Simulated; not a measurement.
# C₂H₄FNSi: a spread of methods and bases

How do the results and run time of C₂H₄FNSi respond when the settings are drawn wide?

Method: the settings change from run to run; program: unnamed code, Gaussian basis.

### Step 1. The relaxed structure

An earlier PBE0-D4 in a triple-zeta def2 set relaxation fixed the geometry.

SMILES `FC1=C([SiH3])N1`, 9 atoms, charge 0, spin multiplicity 1.

Atoms are counted from 1 here; the program's logs count them from 0.

Bond lengths: F1–C2 1.296 Å, C2–C3 1.279 Å, C2–N5 1.380 Å, C3–Si4 1.821 Å, C3–N5 1.683 Å, Si4–H6 1.484 Å, Si4–H7 1.484 Å, Si4–H8 1.484 Å, N5–H9 1.024 Å. Angles: F1–C2–C3 148.1°, F1–C2–N5 133.4°, C3–C2–N5 78.4°, C2–C3–Si4 167.5°, C2–C3–N5 53.5°, Si4–C3–N5 134.1°, C3–Si4–H6 107.6°, C3–Si4–H7 109.7°, C3–Si4–H8 109.9°, H6–Si4–H7 109.9°, H6–Si4–H8 110.6°, H7–Si4–H8 109.1°, C2–N5–C3 48.1°, C2–N5–H9 109.6°, C3–N5–H9 108.0°.

### Step 2. r2SCAN50/pcseg-2

This run has charge -1, multiplicity 2, atoms shaken by 0.15 Å.

The input, in.yaml:

```yaml
crystal:
  periodic: [false, false, false]
  atoms:
    - {symbol: F, position_ang: [1.785421, -1.816397, 0.405427]}
    - {symbol: C, position_ang: [1.491304, -0.860430, 0.426117]}
    - {symbol: C, position_ang: [0.161224, -0.494165, 0.185192]}
    - {symbol: Si, position_ang: [-1.254889, 0.280984, -0.338590]}
    - {symbol: N, position_ang: [1.714988, 0.722159, 0.242292]}
    - {symbol: H, position_ang: [-2.254993, -0.519710, -0.681172]}
    - {symbol: H, position_ang: [-2.245035, 1.294804, 0.472754]}
    - {symbol: H, position_ang: [-1.296872, 1.246668, -1.794469]}
    - {symbol: H, position_ang: [2.149345, 0.919894, 1.051238]}
basis:
  gaussian: {orbitals: pcseg-2}
total_charge: -1
magnetization: {spin_polarized: true, initial_magnetization: 1}
hamiltonian: {xc: {name: r2SCAN50}}
```

Run with:

```console
dft run in.yaml --threads 2 --pin off --events-out ev --progress --plain --max-ram 4352MiB
```

Output:

```text
Functional definition: r2SCAN50
  name "r2SCAN50"
  cite "Bursch, Neugebauer, Ehlert & Grimme, J. Chem. Phys. 156, 134105 (2022) doi:10.1063/5.0086040"
  cite "Furness, Kaplan, Ning, Perdew & Sun, J. Phys. Chem. Lett. 11, 8208 (2020) doi:10.1021/acs.jpclett.0c02405"
  cite "Furness, Kaplan, Ning, Perdew & Sun, J. Phys. Chem. Lett. 11, 9248 (2020) doi:10.1021/acs.jpclett.0c03077"
  parent r2scan
  parameter a = 0.5
  parameter k0 = 0.174
  parameter k1 = 0.065
  parameter a1 = 4.9479
  exchange = (1 - a)*r2scan_x(k0 = k0, k1 = k1, a1 = a1) + a*exact_x
  correlation = r2scan_c
1212 factors; their error is unknown
mean field evaluation 1: about -14201.4071 eV, gradient 3.8e1 eV
mean field evaluation 2: about -14190.6269 eV, gradient 6.5e1 eV
mean field evaluation 4: about -14208.7787 eV, gradient 2.2e0 eV
mean field evaluation 8: about -14208.8098 eV, gradient 1.9e-1 eV
mean field evaluation 16: about -14208.9252 eV, gradient 1.2e-2 eV
mean field evaluation 32: about -14208.6252 eV, gradient 2.1e0 eV
mean field -14208.92521775 eV, -522.1683705969 hartree, gradient 4.7e-5 eV, S^2 0.766065; 2 other end points of the search recorded, 0 dependent functions left out
reference -14208.92522885 eV, -522.1683710047 hartree; 24, 23 occupied and 186, 187 virtual orbitals, 1212 factors
Total energy: -14208.92522885 eV, -522.1683710047 hartree
```

Run time: 21 s. Hardware: 2 threads of Arm Neoverse V1, shared host; peak memory 0.63 GiB.

⟨S²⟩ 0.766.

### Step 3. B3LYP/def2-mTZVPP

This run has multiplicity 3, restricted open-shell orbitals, atoms shaken by 0.03 Å, density fitting with cc-pVTZ-jkfit, the search for lower states set to light.

The input, in.yaml:

```yaml
crystal:
  periodic: [false, false, false]
  atoms:
    - {symbol: F, position_ang: [1.968555, -1.979789, 0.411533]}
    - {symbol: C, position_ang: [1.309275, -0.897572, 0.304801]}
    - {symbol: C, position_ang: [0.200228, -0.227903, 0.081173]}
    - {symbol: Si, position_ang: [-1.458275, 0.323985, -0.421311]}
    - {symbol: N, position_ang: [1.762493, 0.453035, 0.297363]}
    - {symbol: H, position_ang: [-2.275809, -0.857992, -0.650815]}
    - {symbol: H, position_ang: [-2.015907, 1.222320, 0.525701]}
    - {symbol: H, position_ang: [-1.236701, 1.125922, -1.689062]}
    - {symbol: H, position_ang: [1.835698, 0.794209, 1.199514]}
basis:
  gaussian: {orbitals: def2-mTZVPP, fitting: {mean_field: cc-pVTZ-jkfit}}
magnetization: {spin_polarized: false, initial_magnetization: 2}
hamiltonian: {xc: {name: B3LYP}}
scf: {lower_state_search: light}
output: {forces: true}
```

Same command.

Output, cut to the lines that bear on the results:

```text
Functional definition: B3LYP
  name "B3LYP"
  cite "Stephens, Devlin, Chabalowski & Frisch, J. Phys. Chem. 98, 11623 (1994) doi:10.1021/j100096a001"
  cite "Becke, Phys. Rev. A 38, 3098 (1988) doi:10.1103/PhysRevA.38.3098"
  cite "Lee, Yang & Parr, Phys. Rev. B 37, 785 (1988) doi:10.1103/PhysRevB.37.785"
  cite "Vosko, Wilk & Nusair, Can. J. Phys. 58, 1200 (1980) doi:10.1139/p80-159"
[...]
557 factors; integrals over basis functions are off by at most 2.5e-1 eV
[...]
mean field -14219.11566740 eV, -522.5428627140 hartree, gradient 3.9e-6 eV, S^2 2.000000; 3 other end points of the search recorded, 0 dependent functions left out
[...]
reference -14219.11592071 eV, -522.5428720231 hartree; 24, 22 occupied and 109, 111 virtual orbitals, 557 factors
Total energy: -14219.11592071 eV, -522.5428720231 hartree
Atom 0 at     1.968555    -1.979789     0.411533 Å, force     1.180436    -2.917954    -0.168869 eV/Å
Atom 1 at     1.309275    -0.897572     0.304801 Å, force     5.193634     0.922445     1.359671 eV/Å
Atom 2 at     0.200228    -0.227903     0.081173 Å, force    -3.299059     3.637307    -0.814252 eV/Å
Atom 3 at    -1.458275     0.323985    -0.421311 Å, force     1.345446     0.249923    -1.339399 eV/Å
Atom 4 at     1.762493     0.453035     0.297363 Å, force    -3.378667    -3.659304    -2.783005 eV/Å
Atom 5 at    -2.275809    -0.857992    -0.650815 Å, force    -0.255171    -0.338993    -0.009597 eV/Å
Atom 6 at    -2.015907     1.222320     0.525701 Å, force    -0.670198     0.740315     0.887933 eV/Å
Atom 7 at    -1.236701     1.125922    -1.689062 Å, force    -0.396393    -0.217808     0.253895 eV/Å
Atom 8 at     1.835698     0.794209     1.199514 Å, force     0.279972     1.584067     2.613622 eV/Å
Dipole moment:    -0.207289     0.068342     0.212376 e Å
```

Run time: 9 s. Hardware: 2 threads of Arm Neoverse V1, shared host; peak memory 0.32 GiB.

Largest force 5.705 eV/Å, dipole 1.46 D.

### Step 4. BLYP/x2c-TZVPPall

Set apart from the defaults: high accuracy.

The input, in.yaml:

```yaml
crystal:
  periodic: [false, false, false]
  atoms:
    - {symbol: F, position_ang: [1.937676, -2.005874, 0.429679]}
    - {symbol: C, position_ang: [1.315572, -0.876153, 0.299195]}
    - {symbol: C, position_ang: [0.212297, -0.261172, 0.099940]}
    - {symbol: Si, position_ang: [-1.405315, 0.347204, -0.472896]}
    - {symbol: N, position_ang: [1.732994, 0.439044, 0.268219]}
    - {symbol: H, position_ang: [-2.284477, -0.831767, -0.668421]}
    - {symbol: H, position_ang: [-1.990435, 1.251299, 0.548407]}
    - {symbol: H, position_ang: [-1.241806, 1.093489, -1.745558]}
    - {symbol: H, position_ang: [1.812095, 0.797728, 1.224434]}
basis:
  gaussian: {orbitals: x2c-TZVPPall}
hamiltonian: {xc: {name: BLYP}}
accuracy: high
output: {forces: true}
```

Launched as before.

Output, cut to the lines that bear on the results:

```text
Functional definition: BLYP
  name "BLYP"
  cite "Becke, Phys. Rev. A 38, 3098 (1988) doi:10.1103/PhysRevA.38.3098"
  cite "Lee, Yang & Parr, Phys. Rev. B 37, 785 (1988) doi:10.1103/PhysRevB.37.785"
[...]
3850 factors; integrals over basis functions are off by at most 3.3e-8 eV
[...]
mean field -14242.02924506 eV, -523.3849211619 hartree, gradient 2.9e-8 eV, S^2 0.000000; 0 other end points of the search recorded, 0 dependent functions left out
[...]
reference -14242.02930520 eV, -523.3849233718 hartree; 23, 23 occupied and 199, 199 virtual orbitals, 3850 factors
Total energy: -14242.02930520 eV, -523.3849233718 hartree
Relativity: scalar
Atom 0 at     1.937676    -2.005874     0.429679 Å, force     0.604899    -1.149199     0.122772 eV/Å
Atom 1 at     1.315572    -0.876153     0.299195 Å, force    -0.127460     0.230884    -0.023589 eV/Å
Atom 2 at     0.212297    -0.261172     0.099940 Å, force    -1.235626    -0.097633    -0.145074 eV/Å
Atom 3 at    -1.405315     0.347204    -0.472896 Å, force    -0.111584     0.025087    -0.041521 eV/Å
Atom 4 at     1.732994     0.439044     0.268219 Å, force     0.897164     0.752024    -0.203221 eV/Å
Atom 5 at    -2.284477    -0.831767    -0.668421 Å, force    -0.043355    -0.023603    -0.011200 eV/Å
Atom 6 at    -1.990435     1.251299     0.548407 Å, force    -0.034983     0.034642     0.016710 eV/Å
Atom 7 at    -1.241806     1.093489    -1.745558 Å, force    -0.023359     0.039226    -0.046503 eV/Å
Atom 8 at     1.812095     0.797728     1.224434 Å, force     0.074305     0.188571     0.331627 eV/Å
Dipole moment:    -0.182609    -0.018469     0.198198 e Å
```

Run time: 23 s. Hardware: 2 threads of Arm Neoverse V1, shared host; peak memory 1.1 GiB.

Largest force 1.304 eV/Å, dipole 1.30 D.

### Step 5. CCSD/cc-pVDZ

Set apart from the defaults: multiplicity 3, restricted open-shell orbitals, coordinates scaled by 0.96, 4 DIIS vectors.

The input, in.yaml:

```yaml
crystal:
  periodic: [false, false, false]
  atoms:
    - {symbol: F, position_ang: [1.860169, -1.925639, 0.412492]}
    - {symbol: C, position_ang: [1.262949, -0.841107, 0.287227]}
    - {symbol: C, position_ang: [0.203805, -0.250725, 0.095942]}
    - {symbol: Si, position_ang: [-1.349103, 0.333316, -0.453980]}
    - {symbol: N, position_ang: [1.663674, 0.421482, 0.257491]}
    - {symbol: H, position_ang: [-2.193098, -0.798496, -0.641684]}
    - {symbol: H, position_ang: [-1.910818, 1.201247, 0.526471]}
    - {symbol: H, position_ang: [-1.192134, 1.049750, -1.675736]}
    - {symbol: H, position_ang: [1.739611, 0.765819, 1.175457]}
basis:
  gaussian: {orbitals: cc-pVDZ}
magnetization: {spin_polarized: false, initial_magnetization: 2}
hamiltonian: {xc: {name: HF}}
correlation: {method: ccsd, diis_vectors: 4}
```

Same command.

Output, cut to the lines that bear on the results:

```text
Functional definition: HF
  name "HF"
  cite "Fock, Z. Phys. 61, 126 (1930) doi:10.1007/BF01340294"
  parent pbe
[...]
883 factors; integrals over basis functions are off by at most 1.1e-3 eV
[...]
mean field -14165.87253859 eV, -520.5862138198 hartree, gradient 3.7e-6 eV, S^2 2.000000; 5 other end points of the search recorded, 0 dependent functions left out
[...]
determinant -14165.87253859 eV, -520.5862138198 hartree, with singles and doubles -14185.49809182 eV, -521.3074395985 hartree
determinant -14164.94836817 eV, -520.5522511832 hartree, with singles and doubles -14184.89259340 eV, -521.2851879418 hartree
9 core orbitals not correlated: weight in the atoms' cores, before any rotation towards them, 1.000 or more for the frozen orbitals, at most 0.000 for the correlated occupied ones
reference -14165.87253859 eV, -520.5862138198 hartree; 15, 13 occupied and 70, 72 virtual orbitals, 883 factors
second order -18.28235464 eV of doubles, -0.14818086 eV of singles
cycle   1  -19.62619368 eV  change   -6.4e-4 eV  update   3.0e-3
[...]
cycle  13  -19.62834519 eV  change   -2.6e-5 eV  update   2.1e-5
Total energy: -14185.50088377 eV, -521.3075422009 hartree
```

Wall time 34 s (2 threads of Arm Neoverse V1, shared host); peak memory 0.73 GiB.

T1 0.025.

### Step 6. r2SCANh/6-31G*

Set apart from the defaults: finite nuclei.

The input, in.yaml:

```yaml
crystal:
  periodic: [false, false, false]
  atoms:
    - {symbol: F, position_ang: [1.937676, -2.005874, 0.429679]}
    - {symbol: C, position_ang: [1.315572, -0.876153, 0.299195]}
    - {symbol: C, position_ang: [0.212297, -0.261172, 0.099940]}
    - {symbol: Si, position_ang: [-1.405315, 0.347204, -0.472896]}
    - {symbol: N, position_ang: [1.732994, 0.439044, 0.268219]}
    - {symbol: H, position_ang: [-2.284477, -0.831767, -0.668421]}
    - {symbol: H, position_ang: [-1.990435, 1.251299, 0.548407]}
    - {symbol: H, position_ang: [-1.241806, 1.093489, -1.745558]}
    - {symbol: H, position_ang: [1.812095, 0.797728, 1.224434]}
basis:
  gaussian: {orbitals: "6-31G*", nuclear_model: gaussian}
hamiltonian: {xc: {name: r2SCANh}}
```

Launched as before.

Output, cut to the lines that bear on the results:

```text
Functional definition: r2SCANh
  name "r2SCANh"
  cite "Bursch, Neugebauer, Ehlert & Grimme, J. Chem. Phys. 156, 134105 (2022) doi:10.1063/5.0086040"
  cite "Furness, Kaplan, Ning, Perdew & Sun, J. Phys. Chem. Lett. 11, 8208 (2020) doi:10.1021/acs.jpclett.0c02405"
  cite "Furness, Kaplan, Ning, Perdew & Sun, J. Phys. Chem. Lett. 11, 9248 (2020) doi:10.1021/acs.jpclett.0c03077"
  parent r2scan
[...]
846 factors; integrals over basis functions are off by at most 9.1e-4 eV
[...]
mean field -14214.69644930 eV, -522.3804594446 hartree, gradient 8.1e-5 eV, S^2 0.000000; 0 other end points of the search recorded, 0 dependent functions left out
reference -14214.69645702 eV, -522.3804597280 hartree; 23, 23 occupied and 64, 64 virtual orbitals, 846 factors
Total energy: -14214.69645702 eV, -522.3804597280 hartree
```

Run time: 2.8 s. Hardware: 2 threads of Arm Neoverse V1, shared host.

### Step 7. PBE0-DH/6-31G

This run has charge +1, multiplicity 2, the search for lower states set to light.

Edit in.yaml of step 6 so:

```diff
@@ -13,3 +13,7 @@
 basis:
-  gaussian: {orbitals: "6-31G*", nuclear_model: gaussian}
-hamiltonian: {xc: {name: r2SCANh}}
+  gaussian: {orbitals: 6-31G}
+total_charge: 1
+magnetization: {spin_polarized: true, initial_magnetization: 1}
+hamiltonian: {xc: {name: PBE0-DH}}
+scf: {lower_state_search: light}
+output: {forces: true}
```

Same command.

Output, cut to the lines that bear on the results:

```text
Functional definition: PBE0-DH
  name "PBE0-DH"
  cite "Brémond & Adamo, J. Chem. Phys. 135, 024106 (2011) doi:10.1063/1.3604569"
  cite "Perdew, Burke & Ernzerhof, Phys. Rev. Lett. 77, 3865 (1996) doi:10.1103/PhysRevLett.77.3865"
[...]
729 factors; integrals over basis functions are off by at most 2.1e-4 eV
[...]
mean field -14192.13170154 eV, -521.5512202593 hartree, gradient 5.2e-6 eV, S^2 0.769015; 0 other end points of the search recorded, 0 dependent functions left out
9 core orbitals not correlated: weight in the atoms' cores, before any rotation towards them, 1.000 or more for the frozen orbitals, at most 0.000 for the correlated occupied ones
reference -14192.13171620 eV, -521.5512207981 hartree; 14, 13 occupied and 34, 35 virtual orbitals, 729 factors
second order -16.41153923 eV of doubles, -0.00000000 eV of singles
[...]
Total energy: -14194.18315861 eV, -521.6266099159 hartree
Atom 0 at     1.937676    -2.005874     0.429679 Å, force     0.020779    -0.446136     0.170175 eV/Å
Atom 1 at     1.315572    -0.876153     0.299195 Å, force     3.950061    -1.444113    -0.434873 eV/Å
Atom 2 at     0.212297    -0.261172     0.099940 Å, force    -0.810934     2.076558    -0.817565 eV/Å
Atom 3 at    -1.405315     0.347204    -0.472896 Å, force    -2.494334     0.671849    -0.529874 eV/Å
Atom 4 at     1.732994     0.439044     0.268219 Å, force    -2.659350    -2.167887     1.641332 eV/Å
Atom 5 at    -2.284477    -0.831767    -0.668421 Å, force     0.169958    -0.225115     0.056861 eV/Å
Atom 6 at    -1.990435     1.251299     0.548407 Å, force     0.219703     0.030384     0.223205 eV/Å
Atom 7 at    -1.241806     1.093489    -1.745558 Å, force     0.423746    -0.019224    -0.081844 eV/Å
Atom 8 at     1.812095     0.797728     1.224434 Å, force     1.180371     1.523684    -0.227417 eV/Å
Dipole moment:    -0.008955     0.322998     0.326350 e Å
```

It took 6 s on 2 threads of Arm Neoverse V1, shared host.

Largest force 4.228 eV/Å, ⟨S²⟩ 0.769.

### Step 8. r2SCAN0/def2-SVP

Options: unrestricted orbitals.

Edit in.yaml of step 7 so:

```diff
@@ -13,7 +13,4 @@
 basis:
-  gaussian: {orbitals: 6-31G}
-total_charge: 1
-magnetization: {spin_polarized: true, initial_magnetization: 1}
-hamiltonian: {xc: {name: PBE0-DH}}
-scf: {lower_state_search: light}
-output: {forces: true}
+  gaussian: {orbitals: def2-SVP}
+magnetization: {spin_polarized: true, initial_magnetization: 0}
+hamiltonian: {xc: {name: r2SCAN0}}
```

Launched as before.

Output, cut to the lines that bear on the results:

```text
Functional definition: r2SCAN0
  name "r2SCAN0"
  cite "Bursch, Neugebauer, Ehlert & Grimme, J. Chem. Phys. 156, 134105 (2022) doi:10.1063/5.0086040"
  cite "Furness, Kaplan, Ning, Perdew & Sun, J. Phys. Chem. Lett. 11, 8208 (2020) doi:10.1021/acs.jpclett.0c02405"
  cite "Furness, Kaplan, Ning, Perdew & Sun, J. Phys. Chem. Lett. 11, 9248 (2020) doi:10.1021/acs.jpclett.0c03077"
  parent r2scan
[...]
935 factors; integrals over basis functions are off by at most 1.4e-3 eV
[...]
mean field -14207.36625686 eV, -522.1110798410 hartree, gradient 3.7e-5 eV, S^2 0.000000; 0 other end points of the search recorded, 0 dependent functions left out
reference -14207.36626456 eV, -522.1110801239 hartree; 23, 23 occupied and 71, 71 virtual orbitals, 935 factors
Total energy: -14207.36626456 eV, -522.1110801239 hartree
```

Run time: 5.5 s. Hardware: 2 threads of Arm Neoverse V1, shared host; peak memory 0.28 GiB.

⟨S²⟩ 0.000.

### Step 9. r2SCAN/cc-pVTZ

Options: unrestricted orbitals, atoms shaken by 0.15 Å, finite nuclei.

The input, in.yaml:

```yaml
crystal:
  periodic: [false, false, false]
  atoms:
    - {symbol: F, position_ang: [1.957324, -1.640814, 0.379133]}
    - {symbol: C, position_ang: [1.263030, -0.587899, 0.320519]}
    - {symbol: C, position_ang: [0.250535, 0.034345, 0.117349]}
    - {symbol: Si, position_ang: [-1.575833, 0.170900, -0.254166]}
    - {symbol: N, position_ang: [1.718849, 0.423832, 0.259790]}
    - {symbol: H, position_ang: [-2.251538, -0.800800, -0.698850]}
    - {symbol: H, position_ang: [-2.107604, 1.152486, 0.532944]}
    - {symbol: H, position_ang: [-1.413674, 1.191981, -1.678350]}
    - {symbol: H, position_ang: [2.068849, 0.886872, 0.865014]}
basis:
  gaussian: {orbitals: cc-pVTZ, nuclear_model: gaussian}
magnetization: {spin_polarized: true, initial_magnetization: 0}
hamiltonian: {xc: {name: r2SCAN}}
```

Launched as before.

Output:

```text
Functional definition: r2SCAN
  name "r2SCAN"
  cite "Furness, Kaplan, Ning, Perdew & Sun, J. Phys. Chem. Lett. 11, 8208 (2020) doi:10.1021/acs.jpclett.0c02405"
  cite "Furness, Kaplan, Ning, Perdew & Sun, J. Phys. Chem. Lett. 11, 9248 (2020) doi:10.1021/acs.jpclett.0c03077"
  parent r2scan
  parameter k0 = 0.174
  parameter k1 = 0.065
  parameter a1 = 4.9479
  exchange = r2scan_x(k0 = k0, k1 = k1, a1 = a1)
  correlation = r2scan_c
1164 factors; their error is unknown
mean field evaluation 1: about -14202.9125 eV, gradient 5.1e1 eV
mean field evaluation 2: about -14160.2107 eV, gradient 9.2e1 eV
mean field evaluation 4: about -14211.7089 eV, gradient 1.4e1 eV
mean field evaluation 8: about -14212.6213 eV, gradient 9.2e-2 eV
mean field evaluation 16: about -14212.5828 eV, gradient 2.2e-4 eV
mean field -14212.58275971 eV, -522.3027827846 hartree, gradient 6.2e-5 eV, S^2 0.000000; 0 other end points of the search recorded, 0 dependent functions left out
reference -14212.58277212 eV, -522.3027832406 hartree; 23, 23 occupied and 187, 187 virtual orbitals, 1164 factors
Total energy: -14212.58277212 eV, -522.3027832406 hartree
```

Wall time 9.5 s (2 threads of Arm Neoverse V1, shared host); peak memory 0.34 GiB.

⟨S²⟩ 0.000.

### Step 10. The runs in one table

```
            level  charge  multiplicity  geometry  functions  energy (eV)   time
 r2SCAN50/pcseg-2      -1             2    shaken        210   -14208.925   21 s
B3LYP/def2-mTZVPP       0             3    shaken        133   -14219.116    9 s
BLYP/x2c-TZVPPall       0             1   relaxed        222   -14242.029   23 s
     CCSD/cc-pVDZ       0             3    scaled         94   -14185.501   34 s
   r2SCANh/6-31G*       0             1   relaxed         87   -14214.696  2.8 s
    PBE0-DH/6-31G       1             2   relaxed         57   -14194.183    6 s
 r2SCAN0/def2-SVP       0             1   relaxed         94   -14207.366  5.5 s
   r2SCAN/cc-pVTZ       0             1    shaken        210   -14212.583  9.5 s
```

### Step 11. What came out

| quantity | value |
| --- | --- |
| runs | 8 |
| quickest | r2SCANh/6-31G*, 2.8 s |
| slowest | CCSD/cc-pVDZ, 34 s |
| spread of total energies, same state and geometry | 34.7 eV |

**Reading.** CCSD/cc-pVDZ took 12 times as long as r2SCANh/6-31G*. The jobs differ in tasks and options as well as level. Total energies at one charge and spin differ by 35 eV between levels, so only differences within one level mean anything. Some of these runs are scalar-relativistic and others not, which shifts the totals of all-electron atoms past neon by eV; core potentials, where a basis has them, take the core out of the total altogether. At the PBE0-D4/def2-TZVP geometry and in the same state, runs without warnings or point charges leave forces up to 1.30 eV/Å (BLYP/x2c-TZVPPall).
